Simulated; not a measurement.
**Mo: a trial structure relaxed**

Aim: relax Mo from this start, C type (P6_3/mmc, No. 194), and see where it ends.

A COD entry behind a cell of this session may itself be a prediction, so a difference from it is no test against experiment.

Computed with an electronic-structure code (DFT PBE, scalar-relativistic, plane waves, PAW, unless a step's input says otherwise).

3 further runs of the same task are left out: 3 set aside as unsound or not needed.

### 1 The starting structure

It takes space group P6_3/mmc (No. 194, hexagonal). Conventional cell: a = 3.426 Å, b = 3.426 Å, c = 11.188 Å, α = 90.00°, β = 90.00°, γ = 120.00°. Mo (site symmetry 3m) has 4 Mo at 2.10 Å as nearest neighbours.

Coordinates:

```cif
data_structure
_symmetry_space_group_name_H-M 'P 1'
_symmetry_Int_Tables_number 1
_cell_length_a 3.4257
_cell_length_b 3.4257
_cell_length_c 11.1883
_cell_angle_alpha 90.000
_cell_angle_beta 90.000
_cell_angle_gamma 120.000
_cell_volume 113.71
loop_
_atom_site_label
_atom_site_type_symbol
_atom_site_fract_x
_atom_site_fract_y
_atom_site_fract_z
_atom_site_occupancy
Mo1 Mo 0.00000 0.00000 0.09375 1
Mo2 Mo 0.00000 0.00000 0.59375 1
Mo3 Mo 0.00000 0.00000 0.40625 1
Mo4 Mo 0.00000 0.00000 0.90625 1
Mo5 Mo 0.33333 0.66667 0.15625 1
Mo6 Mo 0.66667 0.33333 0.65625 1
Mo7 Mo 0.33333 0.66667 0.34375 1
Mo8 Mo 0.66667 0.33333 0.84375 1
```

### 2 Probe: one point at the start

input.yaml reads:

```yaml
crystal:
  lattice:
    - [3.4257329142, 0.0, 0.0]
    - [-1.7128664571, 2.9667717303, 0.0]
    - [0.0, 0.0, 11.188342067]
  atoms:
    - { symbol: Mo, position: [0.0, 0.0, 0.09375] }
    - { symbol: Mo, position: [0.0, 0.0, 0.59375] }
    - { symbol: Mo, position: [0.0, 0.0, 0.40625] }
    - { symbol: Mo, position: [0.0, 0.0, 0.90625] }
    - { symbol: Mo, position: [0.3333333333, 0.6666666667, 0.15625] }
    - { symbol: Mo, position: [0.6666666667, 0.3333333333, 0.65625] }
    - { symbol: Mo, position: [0.3333333333, 0.6666666667, 0.34375] }
    - { symbol: Mo, position: [0.6666666667, 0.3333333333, 0.84375] }
basis:
  ecutwfc: 420
kpoints:
  mp_grid: { grid: [6, 6, 2] }
hamiltonian:
  xc: pbe
scf:
  occupations: { method: gaussian, width: 0.1 }
  lower_state_search: "off"
output:
  forces: true
  stress: true
  eigenvalues: true
```

Output, shortened:

```text
Warning: RAYON_NUM_THREADS=1 ignored (pool sized by the plan → 1); use --threads N
[...]
Pseudopotentials: kind: paw
Pseudopotential: Mo, paw, valence charge 14, recommended cutoff 420 eV (normal), Mo.paw
Functional definition: PBE
[...]
Crystal: 8 atoms, lattice volume = 113.711 Å³
Basis set: ecut = 420 eV, 2209 PW (Γ), exchange–correlation on 48×48×150 points (8 copies of the dense FFT grid, shifted against one another)
Bands: 68, of which v1, the nominal top of the filled ones, is band 56 counted from 1 (55 counted from 0)
Symmetry: 24 space group operations
Space group: P63/mmc (ITA 194), of the structure as read, at distance tolerance 4.8e-5 Å
k-points: 14 of 72
[...]
Entropy (-TS):   -0.032663 eV (-4.083 meV/atom)
Fermi energy:    23.389850 eV
[...]
--- Forces (eV/Å), atoms counted from 1 ---
  atom   1  Mo     0.00000000     0.00000000    -0.48881529
  atom   2  Mo    -0.00000000    -0.00000000    -0.48881529
  atom   3  Mo     0.00000000     0.00000000     0.48881529
  atom   4  Mo     0.00000000    -0.00000000     0.48881529
  atom   5  Mo     0.00000000    -0.00000000     0.47463348
  atom   6  Mo    -0.00000000     0.00000000     0.47463348
  atom   7  Mo    -0.00000000    -0.00000000    -0.47463348
  atom   8  Mo     0.00000000     0.00000000    -0.47463348
[...]
--- Stress (GPa, compression-positive) ---
      136.935127       0.000000       0.000000
       -0.000000     136.935127       0.000000
        0.000000       0.000000     142.882917
  P = ⅓ Tr σ = 138.9177 GPa (1389.177 kbar)
--- Band table (eV; the first three rows and the last of 14) ---
[...]
```

Wall time 3.5 s (1 thread of an x86-64 CPU, shared host); peak memory 0.51 GiB.

From the probe: pressure 138.9 GPa, largest force 0.49 eV/Å, gap on this mesh none (metal). With stress or forces this large, a rough relaxation on a coarse mesh goes ahead of the careful one.

(Continued in part 2 of 4.)
